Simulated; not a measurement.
# IrRu: which structure is lowest, part 4 of 4

2 trial structures of IrRu are relaxed, then compared.

DFT PBE, scalar-relativistic, plane waves, PAW. The steps go on from the part before.

**8. Full relaxation (candidate B)**

Contents of input.yaml:

```yaml
crystal:
  lattice:
    - [1.3628365028, 0.7868340217, 4.4177665816]
    - [-1.3628365028, 0.7868340217, 4.4177665816]
    - [0.0, -1.5736680435, 4.4177665816]
  atoms:
    - { symbol: Ru, position: [0.5, 0.5, 0.5] }
    - { symbol: Ir, position: [0.0, 0.0, 0.0] }
basis:
  ecutwfc: 420
kpoints:
  mp_grid: { grid: [24, 24, 24] }
hamiltonian:
  xc: pbe
scf:
  occupations: { method: gaussian, width: 0.1 }
output:
  forces: true
  stress: true
  eigenvalues: true
relax:
  adjacent_minimum: "off"
  f_tol: 0.01
  max_steps: 80
  cell: { stress_tol: 0.05 }
```

Run with:

```console
dft run input.yaml --threads 1 --pin off --max-ram 2560MiB --backend cpu --events-out ev --progress --plain --runs-dir out
```

The program printed:

```text
Warning: RAYON_NUM_THREADS=1 ignored (pool sized by the plan → 1); use --threads N
basis.fft_grid_basis auto: the FFT boxes are laid along the combinations [[1, 0, -1], [0, 1, -1], [0, 0, 1]] of the cell's own vectors, 2.726, 2.726 and 4.690 Å long. The dense box has 20×20×32 points. Along the cell's own vectors, as sized, it would have 32×32×32, 2.56 times as many. Of the 12 symmetry operations that the crystal satisfies within crystal.symmetry.tolerance (time reversal apart; of a slab, those that keep its plane) the dense box along the cell's own vectors carries 12, and the one as laid loses 8 of those. basis.fft_grid_basis: typed keeps the cell's own vectors: state it where this run's energies or levels are differenced outside the engine with another run's, or held beside a run that keeps those vectors.
Engine: dft, aarch64-unknown-linux-gnu
Pseudopotentials: kind: paw
Pseudopotential: Ru, paw, valence charge 16, recommended cutoff 420 eV (normal), Ru.paw
Pseudopotential: Ir, paw, valence charge 17, recommended cutoff 420 eV (normal), Ir.paw
Functional definition: PBE
  parameter kappa = 0.804
  parameter beta = 0.06672455060314922
  exchange = pbe_x(kappa = kappa, mu = beta*pi^2/3)
  correlation = pbe_c(beta = beta)
Crystal: 2 atoms, lattice volume = 28.424 Å³
Basis set: ecut = 420 eV, 555 PW (Γ), FFT grids on a1−a3, a2−a3, a3, exchange–correlation on 40×40×64 points (8 copies of the dense FFT grid, shifted against one another)
Bands: 21, of which v1, the nominal top of the filled ones, is band 17 counted from 1 (16 counted from 0)
Symmetry: 12 space group operations
Space group: R-3m (ITA 166), of the structure as read, at distance tolerance 3.1e-5 Å
k-points: 1313 of 13824
Non-local potential: Ru, projectors of the file, l = 0: 3, l = 1: 2, l = 2: 2, l = 3: 1
Non-local potential: Ir, projectors of the file, l = 0: 3, l = 1: 2, l = 2: 2, l = 3: 1
PAW form: soft (Blöchl's): semilocal exchange-correlation on the pseudo side does not see the compensation charge
PAW one-centre angular grid: Ru, 590 points (default); XC on 64 Gauss nodes
PAW one-centre angular grid: Ir, 590 points (default); XC on 64 Gauss nodes
Initial density: superposition of atomic densities (neutral atoms: chi_scale 0, normalization atom), corrected by the library's trained network
Initial wavefunctions: pseudopotential atomic-orbital guess
Functional: x = pbe(κ = 0.804, μ = 0.2195149727645171), c = pbe(β = 0.06672455060314922)
SCF iter   1: F=—  HF=-17814.017761 eV  |F-HF|=—  |Δ(HF+E_count)|=         —  Δρ=4.60e-3  dr2=1.58e-3  ethr=1.77e-3  ⟨swp⟩=4.4  Hψ=104827  notcnv=0
preconditioner: auto → none  [metal: Δε(μ)=0.002 eV  Ē_g=7.573 eV  σ=0.100 eV  W_gap=0.01  n_scr=8 (ndim 8)  ℏωp=28.7 eV  f_vac=0.000  D(μ)=1.88/eV (n_scr^D=22)  sad-step TF]
SCF iter   2: F=—  HF=-17814.019855 eV  |F-HF|=—  |Δ(HF+E_count)|=   2.09e-3  Δρ=2.63e-3  dr2=9.44e-4  ethr=4.78e-6  ⟨swp⟩=2.0  Hψ=58124  notcnv=0
SCF iter   3: F=—  HF=-17814.020338 eV  |F-HF|=—  |Δ(HF+E_count)|=   4.82e-4  Δρ=2.63e-4  dr2=1.92e-5  ethr=2.86e-6  ⟨swp⟩=2.1  Hψ=39026  notcnv=0
SCF iter   4: F=—  HF=-17814.020342 eV  |F-HF|=—  |Δ(HF+E_count)|=   4.60e-6  Δρ=8.75e-5  dr2=2.50e-6  ethr=5.81e-8  ⟨swp⟩=2.2  Hψ=44424  notcnv=0
iter 5 did not close the SCF: its close was put off for the readings that it lacked (scf_convergence_deferred on its scf_iter line)
SCF iter   5: F=-17814.020342 eV  HF=-17814.020342 eV  |F-HF|=1.09e-8  |Δ(HF+E_count)|=   2.61e-7  Δρ=1.26e-5  dr2=2.29e-8  ethr=7.57e-9  ⟨swp⟩=2.1  Hψ=44418  notcnv=0
SCF iter   6: F=-17814.020342 eV  HF=-17814.020342 eV  |F-HF|=6.26e-10  |Δ(HF+E_count)|=   1.99e-9  Δρ=2.57e-6  dr2=1.29e-9  ethr=6.94e-11  ⟨swp⟩=3.1  Hψ=105284  notcnv=0
SCF 1 converged in 6 iterations: F = -17814.020342 eV  dr2 = 1.29e-9
relax step   1: F+E_penalty+E_count = -17814.02034191 eV  Δ(F+E_penalty+E_count) = +0.000e0 eV  max|allowed force component| = 7.332e-29 eV/Å  Δτ_max = 0.0000 Å  P = -1.709 GPa  Ω = 28.424 Å³  (6 SCF iters, dr2 threshold 1.00e-7 eV, accepted)
Crystal: 2 atoms, lattice volume = 28.024 Å³
Initial density: handed on by an earlier stage of this run
Initial wavefunctions: those handed on with the density
iter 1 solved again at ethr=2.69e-6 eV; its pass at ethr=3.10e-3 eV (dr2=8.87e-4 eV) is discarded
SCF iter   1: F=—  HF=-17814.016487 eV  |F-HF|=—  |Δ(HF+E_count)|=         —  Δρ=2.01e-3  dr2=8.89e-4  ethr=2.69e-6  ⟨swp⟩=2.0  Hψ=161988  notcnv=0
preconditioner: auto → none  [metal: Δε(μ)=0.001 eV  Ē_g=7.700 eV  σ=0.100 eV  W_gap=0.01  n_scr=8 (ndim 8)  ℏωp=28.9 eV  f_vac=0.000  D(μ)=1.82/eV (n_scr^D=22)]
SCF iter   2: F=—  HF=-17814.016309 eV  |F-HF|=—  |Δ(HF+E_count)|=   1.78e-4  Δρ=7.82e-4  dr2=8.14e-5  ethr=2.69e-6  ⟨swp⟩=2.1  Hψ=42347  notcnv=0
SCF iter   3: F=—  HF=-17814.016313 eV  |F-HF|=—  |Δ(HF+E_count)|=   4.01e-6  Δρ=2.05e-4  dr2=5.65e-6  ethr=2.47e-7  ⟨swp⟩=1.0  Hψ=27714  notcnv=0
iter 4 did not close the SCF: its close was put off for the readings that it lacked (scf_convergence_deferred on its scf_iter line)
SCF iter   4: F=-17814.016314 eV  HF=-17814.016314 eV  |F-HF|=9.94e-9  |Δ(HF+E_count)|=   8.83e-7  Δρ=3.41e-5  dr2=8.84e-8  ethr=1.71e-8  ⟨swp⟩=2.6  Hψ=46880  notcnv=0
iter 5 did not close the SCF: its close was put off for the readings that it lacked (scf_convergence_deferred on its scf_iter line)
SCF iter   5: F=-17814.016314 eV  HF=-17814.016314 eV  |F-HF|=2.20e-9  |Δ(HF+E_count)|=   2.66e-8  Δρ=9.06e-6  dr2=7.64e-9  ethr=2.68e-10  ⟨swp⟩=2.5  Hψ=46611  notcnv=0
SCF iter   6: F=-17814.016314 eV  HF=-17814.016314 eV  |F-HF|=1.46e-11  |Δ(HF+E_count)|=   1.18e-9  Δρ=6.05e-7  dr2=4.03e-11  ethr=2.32e-11  ⟨swp⟩=1.8  Hψ=76674  notcnv=0
SCF 2 converged in 6 iterations: F = -17814.016314 eV  dr2 = 4.03e-11
relax step   2: F+E_penalty+E_count = -17814.01631374 eV  Δ(F+E_penalty+E_count) = +4.028e-3 eV  max|allowed force component| = 9.256e-29 eV/Å  Δτ_max = 0.0000 Å  P = +3.111 GPa  Ω = 28.024 Å³  energy of the carried Pulay correction = +1.873e-4 eV  (6 SCF iters, dr2 threshold 2.00e-7 eV, rejected (line search))
Crystal: 2 atoms, lattice volume = 28.291 Å³
iter 1 solved again at ethr=1.13e-6 eV; its pass at ethr=3.10e-3 eV (dr2=3.73e-4 eV) is discarded
SCF iter   1: F=—  HF=-17814.024608 eV  |F-HF|=—  |Δ(HF+E_count)|=         —  Δρ=1.24e-3  dr2=3.79e-4  ethr=1.13e-6  ⟨swp⟩=2.0  Hψ=160435  notcnv=0
preconditioner: auto → none  [metal: Δε(μ)=0.001 eV  Ē_g=7.611 eV  σ=0.100 eV  W_gap=0.01  n_scr=8 (ndim 8)  ℏωp=28.8 eV  f_vac=0.000  D(μ)=1.87/eV (n_scr^D=22)]
SCF iter   2: F=—  HF=-17814.024542 eV  |F-HF|=—  |Δ(HF+E_count)|=   6.53e-5  Δρ=4.79e-4  dr2=3.76e-5  ethr=1.13e-6  ⟨swp⟩=1.8  Hψ=38467  notcnv=0
SCF iter   3: F=—  HF=-17814.024547 eV  |F-HF|=—  |Δ(HF+E_count)|=   4.96e-6  Δρ=1.24e-4  dr2=2.70e-6  ethr=1.14e-7  ⟨swp⟩=1.0  Hψ=27592  notcnv=0
SCF iter   4: F=—  HF=-17814.024545 eV  |F-HF|=—  |Δ(HF+E_count)|=   2.37e-6  Δρ=2.11e-5  dr2=3.72e-8  ethr=8.18e-9  ⟨swp⟩=2.4  Hψ=45570  notcnv=0
SCF iter   5: F=—  HF=-17814.024545 eV  |F-HF|=—  |Δ(HF+E_count)|=   9.16e-9  Δρ=5.82e-6  dr2=3.22e-9  ethr=1.13e-10  ⟨swp⟩=2.3  Hψ=44777  notcnv=0
SCF iter   6: F=-17814.024545 eV  HF=-17814.024545 eV  |F-HF|=7.28e-12  |Δ(HF+E_count)|=  4.29e-10  Δρ=3.51e-7  dr2=1.28e-11  ethr=1.00e-12  ⟨swp⟩=4.4  Hψ=140047  notcnv=0
SCF 3 converged in 6 iterations: F = -17814.024545 eV  dr2 = 1.28e-11
relax step   3: F+E_penalty+E_count = -17814.02454499 eV  Δ(F+E_penalty+E_count) = -4.203e-3 eV  max|allowed force component| = 3.366e-29 eV/Å  Δτ_max = 0.0000 Å  P = -0.210 GPa  Ω = 28.291 Å³  energy of the carried Pulay correction = +6.164e-5 eV  (6 SCF iters, accepted)
Crystal: 2 atoms, lattice volume = 28.270 Å³
iter 1 solved again at ethr=3.04e-9 eV; its pass at ethr=3.10e-3 eV (dr2=1.00e-6 eV) is discarded
SCF iter   1: F=—  HF=-17814.024561 eV  |F-HF|=—  |Δ(HF+E_count)|=         —  Δρ=5.57e-5  dr2=1.10e-6  ethr=3.04e-9  ⟨swp⟩=2.0  Hψ=135300  notcnv=0
preconditioner: auto → none  [metal: Δε(μ)=0.002 eV  Ē_g=7.619 eV  σ=0.100 eV  W_gap=0.01  n_scr=8 (ndim 8)  ℏωp=28.8 eV  f_vac=0.000  D(μ)=1.87/eV (n_scr^D=22)]
SCF iter   2: F=—  HF=-17814.024567 eV  |F-HF|=—  |Δ(HF+E_count)|=   5.74e-6  Δρ=2.20e-5  dr2=1.44e-7  ethr=3.04e-9  ⟨swp⟩=2.5  Hψ=39754  notcnv=0
iter 3 did not close the SCF: its close was put off for the readings that it lacked (scf_convergence_deferred on its scf_iter line)
SCF iter   3: F=-17814.024567 eV  HF=-17814.024567 eV  |F-HF|=9.43e-9  |Δ(HF+E_count)|=   3.40e-9  Δρ=6.28e-6  dr2=1.34e-8  ethr=4.35e-10  ⟨swp⟩=1.0  Hψ=27573  notcnv=0
iter 4 did not close the SCF: its close was put off for the readings that it lacked (scf_convergence_deferred on its scf_iter line)
SCF iter   4: F=-17814.024567 eV  HF=-17814.024567 eV  |F-HF|=0.00e0  |Δ(HF+E_count)|=  2.73e-10  Δρ=7.67e-7  dr2=4.02e-11  ethr=4.07e-11  ⟨swp⟩=1.3  Hψ=31004  notcnv=0
iter 5 did not close the SCF: its close was put off for the readings that it lacked (scf_convergence_deferred on its scf_iter line)
SCF iter   5: F=-17814.024567 eV  HF=-17814.024567 eV  |F-HF|=3.64e-12  |Δ(HF+E_count)|=  1.09e-11  Δρ=2.19e-7  dr2=5.53e-12  ethr=1.00e-12  ⟨swp⟩=1.8  Hψ=30687  notcnv=0
iter 6 did not close the SCF: its close was put off for the readings that it lacked (scf_convergence_deferred on its scf_iter line)
SCF iter   6: F=-17814.024567 eV  HF=-17814.024567 eV  |F-HF|=7.28e-12  |Δ(HF+E_count)|=  3.64e-12  Δρ=1.53e-8  dr2=1.01e-14  ethr=1.00e-12  ⟨swp⟩=1.0  Hψ=27573  notcnv=0
SCF iter   7: F=-17814.024567 eV  HF=-17814.024567 eV  |F-HF|=0.00e0  |Δ(HF+E_count)|=  3.64e-12  Δρ=4.44e-9  dr2=1.65e-15  ethr=1.00e-12  ⟨swp⟩=1.0  Hψ=60398  notcnv=0
SCF 4 converged in 7 iterations: F = -17814.024567 eV  dr2 = 1.65e-15
relax step   4: F+E_penalty+E_count = -17814.02456673 eV  Δ(F+E_penalty+E_count) = -2.174e-5 eV  max|allowed force component| = 4.207e-29 eV/Å  Δτ_max = 0.0000 Å  P = +0.029 GPa  Ω = 28.270 Å³  energy of the carried Pulay correction = +7.140e-5 eV  (7 SCF iters, dr2 threshold 1.32e-7 eV, accepted)
Initial wavefunctions: pseudopotential atomic-orbital guess (no wavefunctions were taken with the density)
iter 1 solved again at ethr=8.11e-9 eV; its pass at ethr=3.10e-3 eV (dr2=2.68e-6 eV) is discarded
SCF iter   1: F=—  HF=-17814.024479 eV  |F-HF|=—  |Δ(HF+E_count)|=         —  Δρ=7.38e-5  dr2=6.45e-8  ethr=8.11e-9  ⟨swp⟩=3.1  Hψ=191194  notcnv=0
SCF iter   2: F=—  HF=-17814.024487 eV  |F-HF|=—  |Δ(HF+E_count)|=   7.66e-6  Δρ=3.62e-5  dr2=1.26e-8  ethr=1.96e-10  ⟨swp⟩=2.5  Hψ=47793  notcnv=0
SCF iter   3: F=—  HF=-17814.024488 eV  |F-HF|=—  |Δ(HF+E_count)|=   5.93e-7  Δρ=4.18e-6  dr2=2.66e-10  ethr=3.82e-11  ⟨swp⟩=1.7  Hψ=42914  notcnv=0
iter 4 did not close the SCF: its close was put off for the readings that it lacked (scf_convergence_deferred on its scf_iter line)
SCF iter   4: F=-17814.024488 eV  HF=-17814.024488 eV  |F-HF|=6.18e-11  |Δ(HF+E_count)|=   7.83e-9  Δρ=4.62e-7  dr2=1.32e-11  ethr=1.00e-12  ⟨swp⟩=2.7  Hψ=46815  notcnv=0
iter 5 did not close the SCF: its close was put off for the readings that it lacked (scf_convergence_deferred on its scf_iter line)
SCF iter   5: F=-17814.024488 eV  HF=-17814.024488 eV  |F-HF|=0.00e0  |Δ(HF+E_count)|=  6.18e-11  Δρ=8.28e-8  dr2=6.66e-13  ethr=1.00e-12  ⟨swp⟩=1.0  Hψ=27573  notcnv=0
iter 6 did not close the SCF: its close was put off for the readings that it lacked (scf_convergence_deferred on its scf_iter line)
SCF iter   6: F=-17814.024488 eV  HF=-17814.024488 eV  |F-HF|=0.00e0  |Δ(HF+E_count)|=    0.00e0  Δρ=8.82e-9  dr2=9.70e-15  ethr=1.00e-12  ⟨swp⟩=1.0  Hψ=27573  notcnv=0
iter 7 did not close the SCF: its close was put off for the readings that it lacked (scf_convergence_deferred on its scf_iter line)
SCF iter   7: F=-17814.024488 eV  HF=-17814.024488 eV  |F-HF|=3.64e-12  |Δ(HF+E_count)|=  3.64e-12  Δρ=2.06e-9  dr2=4.31e-16  ethr=1.00e-12  ⟨swp⟩=1.0  Hψ=27573  notcnv=0
SCF iter   8: F=-17814.024488 eV  HF=-17814.024488 eV  |F-HF|=3.64e-12  |Δ(HF+E_count)|=    0.00e0  Δρ=4.12e-10  dr2=2.92e-17  ethr=1.00e-12  ⟨swp⟩=2.0  Hψ=80417  notcnv=0
SCF 5 converged in 8 iterations: F = -17814.024488 eV  dr2 = 2.92e-17
relax step   5: F+E_penalty+E_count = -17814.02448764 eV  Δ(F+E_penalty+E_count) = +7.909e-5 eV  max|allowed force component| = 5.890e-29 eV/Å  Δτ_max = 0.0000 Å  P = +0.034 GPa  Ω = 28.270 Å³  stress off target by 3.54e-2 GPa  SCF on the basis re-selected at this cell (its energy is not comparable with the rows above)  (8 SCF iters)
basis re-selected at this cell: Δ(F+E_penalty+E_count) = +7.909e-5 eV, ΔP = +0.005 GPa vs the last step (what re-selecting the basis moved, of the pressure what is left beyond the Pulay correction that the steps carried, after the strain that the cell walked since its last selection, with what the two solves' SCF thresholds leave and, on support functions, any second-order correction that the steps lacked; it is no measure of the basis error at this ecutwfc). This SCF's stress stands 3.54e-2 GPa from its target on what of the cell is left free (relax.cell.stress_tol is 5.00e-2 GPa) and its largest allowed force component is 5.89e-29 eV/Å (relax.f_tol is 1.00e-2 eV/Å): within both
SCF converged after 8 iterations
Free energy (F): -17814.024488 eV
Harris-Foulkes:  -17814.024488 eV  (|F-HF|=3.64e-12)
Internal energy: -17814.015148 eV  (E = F + TS)
E sigma→0 (E₀):  -17814.019818 eV
Entropy (-TS):   -0.009340 eV (-4.670 meV/atom)
Fermi energy:    24.047480 eV
--- Per-component energies (eV) ---
  E_band       = -153.306533
  E_kinetic    = 1135.720023
  E_local      = -2364.725602  (includes V_loc(G=0)·N_el)
  E_nonlocal   = 415.770303
  E_hartree    = 826.133982
  E_xc         = -458.251803
  E_vxc        = -538.979785  (∫ρ·V_xc dr)
  E_paw        = -12684.023583  (= ΣΔE_a)
  E_vpaw       = -453.359312  (= ΣTr[D̂ρ^β])
  E_aug_tail   = -0.000125  (compensation charges beyond the density's cutoff)
  E_ewald      = -4684.638343
  E_smearing   = -0.009340  (= −TS)
  E_closure    = 0.000000  (closes the sum)
  Σ components = -17814.024488   (vs F -17814.024488, Δ=0.00e0)
--- Forces (eV/Å), atoms counted from 1 ---
  atom   1  Ru     0.00000000     0.00000000    -0.00000000
  atom   2  Ir     0.00000000     0.00000000    -0.00000000
  max |Σ_I F_I| component: 1.51e-28 eV/Å
--- Stress (GPa, compression-positive) ---
        0.032996       0.000000      -0.000000
        0.000000       0.032996      -0.000000
       -0.000000      -0.000000       0.035414
  P = ⅓ Tr σ = 0.0338 GPa (0.338 kbar)
--- Band table (eV; the first three rows and the last of 1313) ---
  k-point 0: bands = ["-68.6487", "-48.9697", "-25.5217", "-25.2252", "-25.2252", "-18.9828", "-18.5336", "-18.5336", "14.3206", "17.3327", "20.4514", "20.4514", "20.9533", "21.2013", "21.2013", "23.4444", "23.4444", "24.1531", "25.3502", "25.3502", "32.5707"]
  k-point 1: bands = ["-68.6479", "-48.9680", "-25.5199", "-25.2358", "-25.2277", "-18.9817", "-18.5464", "-18.5366", "14.3922", "17.3895", "20.4014", "20.5026", "20.9811", "21.1487", "21.2353", "23.3873", "23.4546", "23.7568", "25.3222", "25.8172", "32.5512"]
  k-point 2: bands = ["-68.6457", "-48.9629", "-25.5148", "-25.2670", "-25.2352", "-18.9783", "-18.5837", "-18.5454", "14.6036", "17.5554", "20.2587", "20.6534", "20.9620", "21.1010", "21.3344", "23.0516", "23.3039", "23.4885", "25.2407", "26.6465", "32.5049"]
  k-point 1312: bands = ["-68.6486", "-48.9703", "-25.4994", "-25.2249", "-25.2249", "-19.0237", "-18.5346", "-18.5346", "15.5084", "17.8469", "20.1617", "20.7871", "20.7871", "20.8321", "21.8387", "21.8387", "23.3100", "23.3100", "23.8695", "23.8695", "38.1120"]
--- Relaxed structure (4 steps of the walk, 3 accepted, 1 SCFs on fresh bases) ---
  F+E_penalty+E_count = -17814.02448764 eV   max|allowed force component| = 5.890e-29 eV/Å   (the final SCF, on the basis selected at the relaxed cell)
  cell:  # Å, volume = 28.2704 Å³
    - [1.355749800108687, 0.7827425120297814, 4.439990820879824]
    - [-1.355749800108687, 0.7827425120297814, 4.439990820879824]
    - [3.9006934629878825e-33, -1.5654850241098144, 4.439990820870965]
  atoms:
    - { symbol: Ru, position: [0.5000000000000001, 0.5000000000000001, 0.5] }
    - { symbol: Ir, position: [-3.179636307677253e-35, 2.7822064638453603e-35, -2.62456987260898e-36] }
```

Wall time 3 min (1 thread of Arm Neoverse V2, shared host); peak memory 0.91 GiB.

Relaxation path:

```
step  energy from step 1 (eV/cell)  largest force component (eV/Å)  pressure (GPa)  volume (Å³)
   1                        0.0000                          0.0000           -1.71        28.42
   2                        0.0040                          0.0000            3.11        28.02
   3                       -0.0042                          0.0000           -0.21        28.29
   4                       -0.0042                          0.0000            0.03        28.27
   5                       -0.0041                          0.0000            0.03        28.27
```

Step 1 is the start. Step 5 repeats the geometry before it on a plane-wave basis chosen anew for that cell, so its energy need not be comparable with the rows above. Step 2 was tried and not accepted.

Lengths and angles in the start's conventional setting:

|  | before | after | change |
| --- | --- | --- | --- |
| a (Å) | 2.726 | 2.711 | -0.5 % |
| b (Å) | 2.726 | 2.711 | -0.5 % |
| c (Å) | 13.253 | 13.320 | +0.5 % |
| volume (Å³/atom) | 14.21 | 14.14 | -0.5 % |
| shortest distance (Å) | 2.712 | 2.711 | 0.0 % |
| space group (0.01 Å) | R-3m | R-3m | same |

The run keeps the 12 symmetry operations of the start, so it could not have lowered the symmetry.

**9. Changed: basis.precision f64, eigensolver.kind davidson**

Contents of input.yaml:

```yaml
crystal:
  lattice:
    - [1.3557498001, 0.782742512, 4.4399908209]
    - [-1.3557498001, 0.782742512, 4.4399908209]
    - [0.0, -1.5654850241, 4.4399908209]
  atoms:
    - { symbol: Ru, position: [0.5, 0.5, 0.5] }
    - { symbol: Ir, position: [0.0, 0.0, 0.0] }
basis:
  ecutwfc: 420
  precision: f64
kpoints:
  mp_grid: { grid: [24, 24, 24] }
hamiltonian:
  xc: pbe
scf:
  occupations: { method: gaussian, width: 0.1 }
  eigensolver: { kind: davidson }
output:
  forces: true
  eigenvalues: true
  stress: true
```

Run with:

```console
dft run input.yaml --threads 1 --pin off --max-ram 2560MiB --backend cpu --events-out ev --progress --plain --runs-dir out
```

The program printed, shortened:

```text
Warning: RAYON_NUM_THREADS=1 ignored (pool sized by the plan → 1); use --threads N
[...]
Pseudopotentials: kind: paw
Pseudopotential: Ru, paw, valence charge 16, recommended cutoff 420 eV (normal), Ru.paw
Pseudopotential: Ir, paw, valence charge 17, recommended cutoff 420 eV (normal), Ir.paw
Functional definition: PBE
[...]
Crystal: 2 atoms, lattice volume = 28.270 Å³
[...]
Entropy (-TS):   -0.009340 eV (-4.670 meV/atom)
Fermi energy:    24.047492 eV
[...]
--- Forces (eV/Å), atoms counted from 1 ---
  atom   1  Ru     0.00000000    -0.00000000     0.00000000
  atom   2  Ir     0.00000000     0.00000000     0.00000000
[...]
--- Stress (GPa, compression-positive) ---
        0.032984       0.000000      -0.000000
        0.000000       0.032984      -0.000000
       -0.000000      -0.000000       0.035469
  P = ⅓ Tr σ = 0.0338 GPa (0.338 kbar)
--- Band table (eV; the first three rows and the last of 1313) ---
[... band rows left out ...]
[...]
```

Wall time 44 s (1 thread of Arm Neoverse V2, shared host); peak memory 0.69 GiB.

```tsv
run	ending	energy change	pressure (GPa)	gap (eV)	force (eV/Å)	cycles	time
step 8	converged	0	0.0	0.00	0.00	-	3 min
variant	converged	0.0 meV/atom	0.0	0.00	0.00	6	44 s
```

Same state: the changed arithmetic precision and solver leaves the energy within 0.5 meV/atom.

**10. What came out**

What follows sums up all 4 parts.

Formation energies count from the elements, computed with the same settings in runs not shown here.

| candidate | start | space group at the end | atoms | volume (Å³/atom) | energy above the lowest (meV/atom) | gap on the mesh (eV) | formation energy (eV/atom) |
| --- | --- | --- | --- | --- | --- | --- | --- |
| A | structure listed in a database for this formula (P-6m2, No. 187) | P-6m2 | 2 | 14.13 | 0.0 | 0.00 | -0.030 |
| B | structure listed in a database for this formula (R-3m, No. 166) | R-3m | 2 | 14.14 | 21.0 | 0.00 | -0.009 |

**Reading.** The lowest is A, in P-6m2; B follows 21 meV/atom higher. The ranking holds among these candidates alone. With -0.03 eV/atom the lowest lies under the elements, which doesn't yet make it stable against other compounds of them. The runs treat Ir without spin-orbit coupling.
